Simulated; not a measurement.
# LiNbO3: N on a O site, part 2 of 4

Aim: put N on a O site into a supercell of LiNbO3 (R3c host), relax it, and see where its spin, its levels and any extra charge sit.

DFT PBE, scalar-relativistic, plane waves, PAW.

**3. Relaxing the defect cell**

Atoms within 3.2 Å of the site are nudged at random by about 0.03 Å, and the nearest get small starting moments, so that symmetry and spin can break.

The input, input.yaml:

```yaml
crystal:
  lattice:
    - [-5.1516, -2.974278, 4.623]
    - [5.1516, -2.974278, 4.623]
    - [0.0, 5.948555, 4.623]
  atoms:
    - { symbol: Li, position: [0.2807497052, 0.2830369647, 0.2803016163] }
    - { symbol: Li, position: [0.7815, 0.7815, 0.2815] }
    - { symbol: Li, position: [0.7815, 0.2815, 0.7815] }
    - { symbol: Li, position: [0.2815, 0.7815, 0.7815] }
    - { symbol: Li, position: [0.7756814116, 0.2804515945, 0.2836797143], spin: 0.5 }
    - { symbol: Li, position: [0.2815, 0.7815, 0.2815] }
    - { symbol: Li, position: [0.2815, 0.2815, 0.7815] }
    - { symbol: Li, position: [0.7815, 0.7815, 0.7815] }
    - { symbol: Nb, position: [5.5e-05, 5.5e-05, 5.5e-05] }
    - { symbol: Nb, position: [0.4990015208, 0.5009044261, 0.0011711321], spin: 0.5 }
    - { symbol: Nb, position: [0.500055, 5.5e-05, 0.500055] }
    - { symbol: Nb, position: [5.5e-05, 0.500055, 0.500055] }
    - { symbol: Nb, position: [0.500055, 5.5e-05, 5.5e-05] }
    - { symbol: Nb, position: [5.5e-05, 0.500055, 5.5e-05] }
    - { symbol: Nb, position: [5.5e-05, 5.5e-05, 0.500055] }
    - { symbol: Nb, position: [0.4991105945, 0.5005843197, 0.497033933], spin: 0.5 }
    - { symbol: "N", position: [0.5395039218, 0.4169710736, 0.2379126117], spin: 0.5 }
    - { symbol: O, position: [0.038975, 0.91595, 0.235335] }
    - { symbol: O, position: [0.038975, 0.41595, 0.735335] }
    - { symbol: O, position: [0.538975, 0.91595, 0.735335] }
    - { symbol: O, position: [0.735335, 0.038975, 0.41595] }
    - { symbol: O, position: [0.2333369392, 0.5373176492, 0.4106861354] }
    - { symbol: O, position: [0.235335, 0.038975, 0.91595] }
    - { symbol: O, position: [0.7370894963, 0.5405458452, 0.9163589045] }
    - { symbol: O, position: [0.91595, 0.235335, 0.038975] }
    - { symbol: O, position: [0.413145711, 0.7312634354, 0.0386987044] }
    - { symbol: O, position: [0.4149853806, 0.2320942373, 0.5378387296] }
    - { symbol: O, position: [0.91595, 0.735335, 0.538975] }
    - { symbol: O, position: [0.2314207404, 0.4179974056, 0.034067145] }
    - { symbol: O, position: [0.735335, 0.91595, 0.038975] }
    - { symbol: O, position: [0.7371448213, 0.4085341494, 0.5399099053] }
    - { symbol: O, position: [0.235335, 0.91595, 0.538975] }
    - { symbol: O, position: [0.4163920437, 0.0433719974, 0.237635633] }
    - { symbol: O, position: [0.9247991844, 0.5383260529, 0.2355188463] }
    - { symbol: O, position: [0.91595, 0.038975, 0.735335] }
    - { symbol: O, position: [0.41595, 0.538975, 0.735335] }
    - { symbol: O, position: [0.038975, 0.235335, 0.41595] }
    - { symbol: O, position: [0.5393287682, 0.7290710768, 0.4214414687] }
    - { symbol: O, position: [0.5426533939, 0.2308570551, 0.9166798211] }
    - { symbol: O, position: [0.038975, 0.735335, 0.91595] }
magnetization:
  spin_polarized: true
basis:
  ecutwfc: 420
  fft_grid_basis: typed
kpoints:
  mp_grid: { grid: [3, 3, 3] }
hamiltonian:
  xc: pbe
  pseudopotentials: { kind: paw }
scf:
  occupations: { method: gaussian, width: 0.05 }
output:
  forces: true
  stress: false
  eigenvalues: false
  bader: false
  write_density: false
  volumetric_format: npy
  populations: true
relax:
  adjacent_minimum: "off"
  max_steps: 30
  f_tol: 0.05
```

Launch:

```
$ dft run input.yaml --threads 4 --pin off --max-ram 10240MiB --backend cpu --events-out ev --progress --plain --runs-dir out
```

The log of the run:

```text
settings of this run that can trade accuracy for cost: output.eigenvalues: false. Do not mix this run's numbers with those of runs without the same settings; the input reference describes each key
Warning: RAYON_NUM_THREADS=4 ignored (pool sized by the plan → 4); use --threads N
Engine: dft, aarch64-unknown-linux-gnu
Pseudopotentials: kind: paw
Pseudopotential: Li, paw, valence charge 3, recommended cutoff 420 eV (normal), Li.paw
Pseudopotential: Nb, paw, valence charge 13, recommended cutoff 420 eV (normal), Nb.paw
Pseudopotential: N, paw, valence charge 5, recommended cutoff 420 eV (normal), N.paw
Pseudopotential: O, paw, valence charge 6, recommended cutoff 420 eV (normal), O.paw
Functional definition: PBE
  parameter kappa = 0.804
  parameter beta = 0.06672455060314922
  exchange = pbe_x(kappa = kappa, mu = beta*pi^2/3)
  correlation = pbe_c(beta = beta)
Crystal: 40 atoms, lattice volume = 425.010 Å³
Basis set: ecut = 420 eV, 8319 PW (Γ), exchange–correlation on 108×108×108 points (8 copies of the dense FFT grid, shifted against one another)
Bands: 177, of which v1, the nominal top of the filled ones, is band 136 counted from 1 (135 counted from 0)
Symmetry: 1 space group operations
Space group: P1 (ITA 1), of the structure as read, at distance tolerance 7.5e-5 Å
Magnetic group: BNS 1.1 (UNI 1), of the structure as read, at distance tolerance 7.5e-5 Å
k-points: 14 of 27 (time reversal used)
Non-local potential: Li, projectors of the file, l = 0: 3, l = 1: 2, l = 2: 1
Non-local potential: Nb, projectors of the file, l = 0: 3, l = 1: 2, l = 2: 2, l = 3: 1
Non-local potential: N, projectors of the file, l = 0: 2, l = 1: 2, l = 2: 1
Non-local potential: O, projectors of the file, l = 0: 2, l = 1: 2, l = 2: 1
PAW form: soft (Blöchl's): semilocal exchange-correlation on the pseudo side does not see the compensation charge
PAW one-centre angular grid: Li, 110 points (default); XC on 64 Gauss nodes
PAW one-centre angular grid: Nb, 590 points (default); XC on 64 Gauss nodes
PAW one-centre angular grid: N, 110 points (default); XC on 64 Gauss nodes
PAW one-centre angular grid: O, 110 points (default); XC on 64 Gauss nodes
Initial density: superposition of atomic densities (chi_scale 0.1, normalization cell, long waves kept (reshape's long-wave potential 0.12 eV rms))
Starting moments: Σ|m| = 2 μB on 4 of 40 sites
Initial wavefunctions: pseudopotential atomic-orbital guess
Functional: x = pbe(κ = 0.804, μ = 0.2195149727645171), c = pbe(β = 0.06672455060314922)
SCF iter   1: F=—  HF=-51533.702546 eV  |F-HF|=—  |Δ(HF+E_count)|=         —  Δρ=4.60e-2 (↑4.48e-2 ↓4.60e-2)  dr2=3.50e1  dr2_m=2.26e-1  M=1.000 μB ∫|m|=1.191 μB  β_m=0.30  ethr=3.10e-3  ⟨swp⟩=6.0  Hψ=17469  notcnv=0  defer=130
Mixer restart at iter 1: flushing history
preconditioner: auto → Resta (q_TF=auto, 2.531 Å⁻¹)  ε∞=4.9  [insulator: Δε(μ)=0.135 eV  Ē_g=12.527 eV  σ=0.050 eV  W_gap=0.93  n_scr=110 (ndim 8)  ℏωp=24.9 eV  f_vac=0.000  D(μ)=0.59/eV (n_scr^D=0)  ε∞_Penn≈4.9]
spin=Collinear: Resta preconditioning applied to the charge; magnetization (m = ρ↑ − ρ↓) channel mixes plain (no charge-response kernel on spin).
SCF iter   2: F=—  HF=-51529.673428 eV  |F-HF|=—  |Δ(HF+E_count)|=    4.03e0  Δρ=2.53e-2 (↑2.45e-2 ↓2.53e-2)  dr2=8.01e0  dr2_m=1.11e-1  M=1.000 μB ∫|m|=1.135 μB  β_m=0.41  ethr=3.10e-3  ⟨swp⟩=2.2  Hψ=8137  notcnv=0  defer=925
SCF iter   3: F=—  HF=-51530.709475 eV  |F-HF|=—  |Δ(HF+E_count)|=    1.04e0  Δρ=1.30e-2 (↑1.27e-2 ↓1.30e-2)  dr2=1.69e0  dr2_m=3.26e-2  M=1.000 μB ∫|m|=1.074 μB  β_m=0.65  ethr=2.96e-3  ⟨swp⟩=2.0  Hψ=7223  notcnv=0  defer=925
SCF iter   4: F=—  HF=-51531.069485 eV  |F-HF|=—  |Δ(HF+E_count)|=   3.60e-1  Δρ=2.85e-3 (↑2.85e-3 ↓2.71e-3)  dr2=1.24e-1  dr2_m=2.66e-3  M=1.000 μB ∫|m|=1.064 μB  β_m=0.72  ethr=6.25e-4  ⟨swp⟩=2.3  Hψ=7716  notcnv=0  defer=926
SCF iter   5: F=—  HF=-51531.103363 eV  |F-HF|=—  |Δ(HF+E_count)|=         —  Δρ=2.03e-3 (↑1.46e-3 ↓2.03e-3)  dr2=4.63e-2  dr2_m=1.08e-3  M=1.000 μB ∫|m|=1.099 μB  β_m=0.72  ethr=4.57e-5  ⟨swp⟩=2.0  Hψ=8106  notcnv=0  defer=926
Mixer restart at iter 5: flushing history
SCF iter   6: F=—  HF=-51531.117274 eV  |F-HF|=—  |Δ(HF+E_count)|=   1.39e-2  Δρ=1.57e-3 (↑1.43e-3 ↓1.57e-3)  dr2=3.56e-2  dr2_m=4.21e-4  M=1.000 μB ∫|m|=1.109 μB  β_m=0.60  ethr=1.71e-5  ⟨swp⟩=2.0  Hψ=7840  notcnv=0  defer=926
SCF iter   7: F=—  HF=-51531.112388 eV  |F-HF|=—  |Δ(HF+E_count)|=   4.89e-3  Δρ=5.22e-4 (↑3.68e-4 ↓5.22e-4)  dr2=3.43e-3  dr2_m=2.06e-4  M=1.000 μB ∫|m|=1.111 μB  β_m=0.80  ethr=1.32e-5  ⟨swp⟩=2.0  Hψ=7572  notcnv=0  defer=926
SCF iter   8: F=—  HF=-51531.114870 eV  |F-HF|=—  |Δ(HF+E_count)|=   2.48e-3  Δρ=3.75e-4 (↑3.19e-4 ↓3.75e-4)  dr2=1.83e-3  dr2_m=2.27e-5  M=1.000 μB ∫|m|=1.117 μB  β_m=0.66  ethr=1.27e-6  ⟨swp⟩=2.0  Hψ=7557  notcnv=0  defer=926
SCF iter   9: F=—  HF=-51531.114722 eV  |F-HF|=—  |Δ(HF+E_count)|=   1.49e-4  Δρ=1.59e-4 (↑6.47e-5 ↓1.59e-4)  dr2=1.19e-4  dr2_m=2.46e-5  M=1.000 μB ∫|m|=1.119 μB  β_m=0.80  ethr=6.75e-7  ⟨swp⟩=2.0  Hψ=7341  notcnv=0  defer=926
SCF iter  10: F=—  HF=-51531.114844 eV  |F-HF|=—  |Δ(HF+E_count)|=   1.22e-4  Δρ=8.20e-5 (↑4.31e-5 ↓8.20e-5)  dr2=3.80e-5  dr2_m=6.89e-6  M=1.000 μB ∫|m|=1.119 μB  β_m=0.90  ethr=4.39e-8  ⟨swp⟩=2.0  Hψ=7474  notcnv=0  defer=926
SCF iter  11: F=—  HF=-51531.114857 eV  |F-HF|=—  |Δ(HF+E_count)|=   1.35e-5  Δρ=7.20e-5 (↑5.25e-5 ↓7.20e-5)  dr2=5.03e-5  dr2_m=2.70e-6  M=1.000 μB ∫|m|=1.119 μB  β_m=0.79  ethr=1.40e-8  ⟨swp⟩=1.4  Hψ=12825  notcnv=0
SCF iter  12: F=-51531.114851 eV  HF=-51531.114852 eV  |F-HF|=5.47e-7  |Δ(HF+E_count)|=   5.52e-6  Δρ=2.59e-5 (↑8.51e-6 ↓2.59e-5)  dr2=2.74e-6  dr2_m=7.54e-7  M=1.000 μB ∫|m|=1.119 μB  ethr=1.40e-8  ⟨swp⟩=3.0  Hψ=11009  notcnv=0
SCF 1 converged in 12 iterations: F = -51531.114851 eV  dr2 = 2.74e-6
relax step   1: F+E_penalty+E_count = -51531.11485132 eV  Δ(F+E_penalty+E_count) = +0.000e0 eV  max|allowed force component| = 1.649e0 eV/Å  Δτ_max = 0.0000 Å  (12 SCF iters, dr2 threshold 6.25e-5 eV, accepted)
[... from here on, the SCF cycles and remarks between the steps are left out ...]
relax step   2: F+E_penalty+E_count = -51531.45105993 eV  Δ(F+E_penalty+E_count) = -3.362e-1 eV  max|allowed force component| = 5.799e-1 eV/Å  Δτ_max = 0.0832 Å  (8 SCF iters, dr2 threshold 1.00e-4 eV, accepted)
relax step   3: F+E_penalty+E_count = -51531.50095401 eV  Δ(F+E_penalty+E_count) = -4.989e-2 eV  max|allowed force component| = 2.709e-1 eV/Å  Δτ_max = 0.0306 Å  (8 SCF iters, dr2 threshold 2.10e-5 eV, accepted)
relax step   4: F+E_penalty+E_count = -51531.49491321 eV  Δ(F+E_penalty+E_count) = +6.041e-3 eV  max|allowed force component| = 1.961e-1 eV/Å  Δτ_max = 0.0458 Å  (7 SCF iters, dr2 threshold 9.07e-6 eV, rejected (line search))
relax step   5: F+E_penalty+E_count = -51531.51959251 eV  Δ(F+E_penalty+E_count) = -1.864e-2 eV  max|allowed force component| = 1.806e-1 eV/Å  Δτ_max = 0.0226 Å  (10 SCF iters, accepted)
relax step   6: F+E_penalty+E_count = -51531.52938604 eV  Δ(F+E_penalty+E_count) = -9.794e-3 eV  max|allowed force component| = 1.056e-1 eV/Å  Δτ_max = 0.0259 Å  (7 SCF iters, dr2 threshold 7.11e-6 eV, accepted)
relax step   7: F+E_penalty+E_count = -51531.53191578 eV  Δ(F+E_penalty+E_count) = -2.530e-3 eV  max|allowed force component| = 6.396e-2 eV/Å  Δτ_max = 0.0096 Å  (6 SCF iters, dr2 threshold 3.82e-6 eV, accepted)
relax step   8: F+E_penalty+E_count = -51531.53311238 eV  Δ(F+E_penalty+E_count) = -1.197e-3 eV  max|allowed force component| = 3.582e-2 eV/Å  Δτ_max = 0.0105 Å  (8 SCF iters, accepted)
SCF converged after 8 iterations
Magnetization: 1.0000 μB (136.0000 up, 135.0000 down)
Absolute magnetization: 1.1310 μB (∫|ρ↑−ρ↓|, with the PAW one-centre terms)
Spin contamination: 0.0057 ħ² per cell (⟨S²⟩ above its minimum at these occupations)
Per-site moments (μB) at R_I (Å): [(0.0023187729849283617, 0.824091435672281), (-3.116701546055028e-5, 0.8392659983552122), (-9.80568042862428e-6, 0.8299714274793035), (8.131338926513401e-5, 0.837567272684636), (-0.0005115466961340007, 0.8338444996506713), (0.00024579379746681693, 0.8338150934962739), (0.0005105829373775782, 0.8339077938970215), (8.538317516800837e-5, 0.8388392331767314), (-4.382565094542265e-5, 0.7767332395615403), (-0.005876939580193888, 0.7771923859825619), (0.0007763856358295953, 0.7762846551651452), (-0.0007025593911925185, 0.769009227003486), (0.0012695702245487332, 0.7767302379067931), (0.000844384975250243, 0.7753446877548492), (-0.00012510967894232666, 0.7763404915679084), (-0.009279025043028277, 0.7735670589778612), (0.5718276317107112, 0.8240623270838868), (0.00027288377799151737, 0.7768864598955355), (0.0015627535005225317, 0.7774256174572671), (0.007281815937035762, 0.7762846551651452), (0.0012381153302498766, 0.7765584671628035), (0.0045058219148191945, 0.769009227003486), (0.0009517716334852121, 0.7772732572163282), (0.016423033296344893, 0.7771923859825619), (0.00039990975343265827, 0.7767332395615403), (0.025184490876151384, 0.7792611614977893), (0.03970402435721607, 0.7779300890430783), (0.0005237999278339312, 0.7787228398854955), (0.01544817392716974, 0.7753446877548492), (0.00013913651061047298, 0.7773578420687876), (0.0003128163924410467, 0.7735670589778612), (0.0018498022016631439, 0.7780600866070113), (0.011620547024863759, 0.7770552048130301), (0.00968850406766192, 0.7797565302192099), (8.981995927213865e-5, 0.7763404915679084), (0.018148360739301872, 0.8049445911002351), (0.0007661144183538561, 0.7787553635484334), (0.04232201993946792, 0.7785489411996145), (0.014497629458184136, 0.7767302379067931), (0.00016112346527415413, 0.7779955728979359)]
Free energy (F): -51531.533112 eV
Harris-Foulkes:  -51531.533112 eV  (|F-HF|=2.95e-8)
Internal energy: -51531.533112 eV  (E = F + TS)
E sigma→0 (E₀):  -51531.533112 eV
Fermi energy:    8.281299 eV
--- Per-component energies (eV) ---
  E_band       = -2076.526239
  E_kinetic    = 7499.534628
  E_local      = -16897.394108  (includes V_loc(G=0)·N_el)
  E_nonlocal   = 1800.144048
  E_hartree    = 5687.842657
  E_xc         = -3257.367668
  E_vxc        = -4067.775152  (∫ρ·V_xc dr)
  E_paw        = -28505.296199  (= ΣΔE_a)
  E_vpaw       = -1786.779819  (= ΣTr[D̂ρ^β])
  E_aug_tail   = 0.056870  (compensation charges beyond the density's cutoff)
  E_ewald      = -17859.053339
  E_smearing   = -0.000000  (= −TS)
  E_closure    = 0.000000  (closes the sum)
  Σ components = -51531.533112   (vs F -51531.533112, Δ=0.00e0)
--- Forces (eV/Å), atoms counted from 1 ---
  atom   1  Li    -0.00442312     0.00014486     0.00286246
  atom   2  Li    -0.00236323     0.00059723     0.00588336
  atom   3  Li     0.00239664    -0.00699517     0.00409544
  atom   4  Li     0.00233661    -0.00105770    -0.00128704
  atom   5  Li     0.00707064     0.00528143    -0.00358633
  atom   6  Li     0.00382093    -0.00655324     0.00298894
  atom   7  Li    -0.00077997    -0.00537772    -0.00438246
  atom   8  Li    -0.00497097    -0.00093531     0.00274969
  atom   9  Nb    -0.00747063    -0.02641163    -0.00223562
  atom  10  Nb     0.00749021    -0.03581677    -0.00167848
  atom  11  Nb    -0.01117257    -0.00503396     0.00531676
  atom  12  Nb    -0.00742968     0.00250446    -0.02115599
  atom  13  Nb     0.00823015    -0.03167818    -0.00948255
  atom  14  Nb    -0.02864254    -0.01338126    -0.01413748
  atom  15  Nb    -0.00940331    -0.00151073     0.00701612
  atom  16  Nb     0.00663157     0.00243352     0.01468277
  atom  17  N     -0.00692540     0.01184719     0.00050555
  atom  18  O     -0.00556283     0.00625002    -0.00126436
  atom  19  O      0.00572013     0.00460331     0.00691555
  atom  20  O      0.00102508     0.02405463     0.01265774
  atom  21  O      0.00354624     0.00345656     0.00363039
  atom  22  O     -0.00309223     0.00080567     0.00545879
  atom  23  O     -0.00405544     0.00412907    -0.00092305
  atom  24  O      0.00664984     0.00851894    -0.00211905
  atom  25  O      0.01314182    -0.00788505     0.01327855
  atom  26  O     -0.00843330    -0.00068183    -0.01116662
  atom  27  O      0.01051595    -0.00671607     0.00226361
  atom  28  O     -0.00131176     0.00162963     0.00312161
  atom  29  O      0.00753061     0.00351305    -0.00083004
  atom  30  O     -0.00430231     0.00676763     0.00094422
  atom  31  O      0.00025280    -0.00010535     0.00394116
  atom  32  O      0.00506260     0.00336742    -0.00108753
  atom  33  O      0.00819801     0.00610240     0.00003185
  atom  34  O      0.00899798     0.00882981     0.00767589
  atom  35  O     -0.00289012    -0.00042140    -0.00630751
  atom  36  O     -0.00216833    -0.00657108     0.00154600
  atom  37  O      0.00935716     0.00253029     0.00528859
  atom  38  O     -0.00483586     0.02127790    -0.01527498
  atom  39  O     -0.00469683     0.02090171    -0.01124673
  atom  40  O      0.00693112     0.00758731    -0.00465958
  max |Σ_I F_I| component: 2.96e-5 eV/Å
--- Relaxed structure (8 steps of the walk, 7 accepted, 0 SCFs on fresh bases) ---
  F+E_penalty+E_count = -51531.53311238 eV   max|allowed force component| = 3.582e-2 eV/Å
  atoms:
    - { symbol: Li, position: [0.2711774748518678, 0.28140093560300805, 0.2816631271756796] }
    - { symbol: Li, position: [0.7830541312183966, 0.7812534459174436, 0.27999301309735275] }
    - { symbol: Li, position: [0.7851668404903906, 0.27953807545556475, 0.7851813076200559] }
    - { symbol: Li, position: [0.27955238144328814, 0.780506331423185, 0.7779109147898922] }
    - { symbol: Li, position: [0.7897722085798768, 0.2791653402389564, 0.2814020723328774] }
    - { symbol: Li, position: [0.2806904257929128, 0.7764588007853341, 0.28112208706427466] }
    - { symbol: Li, position: [0.27985543377611455, 0.28298152198349685, 0.7798498656400165] }
    - { symbol: Li, position: [0.7825416190948135, 0.7836634026989634, 0.782415986741629] }
    - { symbol: Nb, position: [0.0016015785411461745, -0.00032761790669817356, 0.0006756964982119464] }
    - { symbol: Nb, position: [0.49799021586397463, 0.5031785082364619, -0.01257517657763485] }
    - { symbol: Nb, position: [0.5010168269088013, -0.0011019307891796393, 0.49801921691932255] }
    - { symbol: Nb, position: [-0.0007741602069668008, 0.5007446983759933, 0.5039158600328525] }
    - { symbol: Nb, position: [0.5005812778634522, 0.0007520938003692801, -0.00039702533839933163] }
    - { symbol: Nb, position: [-0.00030862556232674754, 0.5005659021302976, 0.0021812485383208013] }
    - { symbol: Nb, position: [0.00024296053088224134, -0.0012360112158301684, 0.5009687978929003] }
    - { symbol: Nb, position: [0.5049757178093205, 0.4962410856899697, 0.49552277517951915] }
    - { symbol: N, position: [0.5426245070809095, 0.4114477743545828, 0.23634109951593335] }
    - { symbol: O, position: [0.0424695431407045, 0.912902992980799, 0.23552288582425288] }
    - { symbol: O, position: [0.04144049082034956, 0.41286463462990863, 0.7383204952968623] }
    - { symbol: O, position: [0.5416490268065838, 0.9129929694282624, 0.7329641114593853] }
    - { symbol: O, position: [0.7360993969399524, 0.03999962748280905, 0.41261095713025386] }
    - { symbol: O, position: [0.23135427324325591, 0.5437885008792003, 0.41884359467394633] }
    - { symbol: O, position: [0.23583716156453355, 0.04223104189428678, 0.912667063991871] }
    - { symbol: O, position: [0.73615900392127, 0.5449496385562713, 0.9134704470936158] }
    - { symbol: O, position: [0.9145499429912729, 0.23443080030400498, 0.041320477504514175] }
    - { symbol: O, position: [0.41477157168467915, 0.7368598069747757, 0.040612993130050457] }
    - { symbol: O, position: [0.41348959805851615, 0.23405056105170005, 0.5381016114980101] }
    - { symbol: O, position: [0.9120049263086476, 0.7364271365184085, 0.5432287937157791] }
    - { symbol: O, position: [0.23317212773347973, 0.412580226268895, 0.04514008848085402] }
    - { symbol: O, position: [0.7356068796698576, 0.9141347249069511, 0.04060948465608438] }
    - { symbol: O, position: [0.7358340525123004, 0.41318080212186087, 0.5518607509948154] }
    - { symbol: O, position: [0.2362212087901731, 0.9129549995329169, 0.5397630726680689] }
    - { symbol: O, position: [0.41403368200178886, 0.04401057267385916, 0.23404167212396937] }
    - { symbol: O, position: [0.9106566215196693, 0.5399500729396812, 0.23765888665746332] }
    - { symbol: O, position: [0.9147424877761644, 0.04044527984657298, 0.7358214582002796] }
    - { symbol: O, position: [0.40514455014129436, 0.5362357753806692, 0.7361663626425446] }
    - { symbol: O, position: [0.03936853726398287, 0.2349456269652202, 0.41527018841428465] }
    - { symbol: O, position: [0.5432831013466994, 0.7326050273996101, 0.41011194741584195] }
    - { symbol: O, position: [0.5428580803832271, 0.23473807443045092, 0.9111870488559651] }
    - { symbol: O, position: [0.043181554204743566, 0.7351360329509667, 0.9151540411484849] }
--- Löwdin populations: 40 sites ---
  site symbol       q [e]    m [muB]
     0     Li      2.2667     0.0010
     1     Li      2.2656    -0.0004
     2     Li      2.2661    -0.0002
     3     Li      2.2644    -0.0001
     4     Li      2.2726    -0.0013
     5     Li      2.2643    -0.0003
     6     Li      2.2645     0.0005
     7     Li      2.2655     0.0002
     8     Nb     11.4789    -0.0001
     9     Nb     11.5476    -0.0145
    10     Nb     11.4755    -0.0007
    11     Nb     11.4829    -0.0020
    12     Nb     11.4746     0.0013
    13     Nb     11.4781     0.0003
    14     Nb     11.4755    -0.0004
    15     Nb     11.5276    -0.0263
    16      N      5.6050     0.7940
    17      O      6.6922     0.0003
    18      O      6.6920     0.0020
    19      O      6.6889     0.0083
    20      O      6.6865     0.0013
    21      O      6.6802     0.0056
    22      O      6.6892     0.0011
    23      O      6.6816     0.0200
    24      O      6.6917     0.0005
    25      O      6.6828     0.0316
    26      O      6.6724     0.0451
    27      O      6.6930     0.0006
    28      O      6.6868     0.0174
    29      O      6.6917     0.0001
    30      O      6.6822     0.0003
    31      O      6.6920     0.0022
    32      O      6.6837     0.0117
    33      O      6.6986     0.0102
    34      O      6.6897     0.0001
    35      O      6.7163     0.0218
    36      O      6.7044     0.0007
    37      O      6.6818     0.0505
    38      O      6.6820     0.0169
    39      O      6.6924     0.0002
  spilling = 0.005433 (of n_electrons = 271.000000)
settings of this run that can trade accuracy for cost: output.eigenvalues: false. Do not mix this run's numbers with those of runs without the same settings; the input reference describes each key
```

Run time: 12 min. Hardware: 4 threads of Arm Neoverse V1, shared host; peak memory 2.6 GiB.

| step | energy from step 1 (eV) | largest force component (eV/Å) |
| --- | --- | --- |
| 1 | 0.000 | 1.649 |
| 2 | -0.336 | 0.580 |
| 3 | -0.386 | 0.271 |
| 4 | -0.380 | 0.196 |
| 5 | -0.405 | 0.181 |
| 6 | -0.415 | 0.106 |
| 7 | -0.417 | 0.064 |
| 8 | -0.418 | 0.036 |

(Continued in part 3 of 4.)
